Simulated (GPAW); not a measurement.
Runs of GPAW 26.7.0 on Ti3Se. Symmetry: P-6m2, No. 187, hexagonal system. The conventional cell has a = 3.197 Å, b = 3.197 Å, c = 7.943 Å, α = 90.00°, β = 90.00°, γ = 120.00°. Around Se (site symmetry -6m2) lie 6 Ti at 2.58 Å. Ti (site symmetry -6m2) has 12 Ti at 2.85 to 3.20 Å as nearest neighbours. Around Ti (site symmetry 3m) lie 3 Se at 2.58 Å and 3 Ti at 2.85 Å. The cell comes from a database or a generator and needn't be the stable form of this composition.

```csv
task,level,potentials or basis,cell,optimizer,fmax,max steps,convergence,band path,gap on the mesh (eV),pressure (GPa),relaxed volume (Å³/atom),largest force (eV/Å)
relaxation of cell and atoms,PBEsol+D3(BJ)+ATM,"PAW data sets generated in the run's folder for this functional, pw",relaxed,BFGS,0.02 eV/Å,60,density=1e-05 forces=0.0001,-,none,0.1,16.23,-
relaxation of cell and atoms,PBEsol+D3(BJ),"PAW data sets generated in the run's folder for this functional, pw",relaxed,BFGS,0.02 eV/Å,60,density=1e-05 forces=0.0001,-,none,0.0,16.11,-
relaxation of cell and atoms,PBEsol+D4,"PAW data sets generated in the run's folder for this functional, pw",relaxed,BFGS,0.02 eV/Å,60,density=1e-05 forces=0.0001,-,none,0.0,16.67,0.01
band structure,r2SCAN,"GPAW PAW data sets (gpaw-data 1.2.1), pw",as given,-,-,-,-,"GMKGALHA,LM,KH",-,(a),-,0.06
band structure,PBE,"GPAW PAW data sets (gpaw-data 1.2.1), pw",as given,-,-,-,-,"GMKGALHA,LM,KH",-,(b),-,0.02
relaxation of cell and atoms,PBEsol,"PAW data sets generated in the run's folder for this functional, pw",relaxed,BFGS,0.02 eV/Å,60,density=1e-05 forces=0.0001,-,none,-0.1,(c),-
```

Alike in all rows: no spin polarisation; k mesh 6 × 6 × 3; cutoff (eV) 600; smearing fermi-dirac 0.05 eV; the mesh is coarse, so values aren't converged.

**Question.** Fill in the values left out.

**Answer.** (a) -0.9; (b) -0.2; (c) 16.89.

Caveats: all runs use coarse meshes; the real-space grid changes only in steps as the cell moves (some runs); pairwise dispersion overbinds metals, which lowers pressure and volume (some runs); the PAW data sets were made with another functional, which shifts forces and pressure a little (some runs).

A k mesh can miss the band edges, and the runs leave out spin-orbit coupling on Se.

A gap of «none» marks a metal or a gap under the smearing width.

Time and hardware: 6 timed runs behind this (inputs of 4 atoms) needed 1.8 to 5.3 min of wall time each (median 4.3 min), on one thread of Arm Neoverse V2 or Intel Xeon Platinum 8375C (Ice Lake). Of these: PBE band structure, 1.8 min; PBEsol cell relaxation, 2.4 min; PBEsol+D3(BJ) cell relaxation, 4.4 min; PBEsol+D4 cell relaxation, 5.1 min; r2SCAN band structure, 5.3 min. This isn't a like-for-like benchmark. The hosts were shared, so the times are rough.
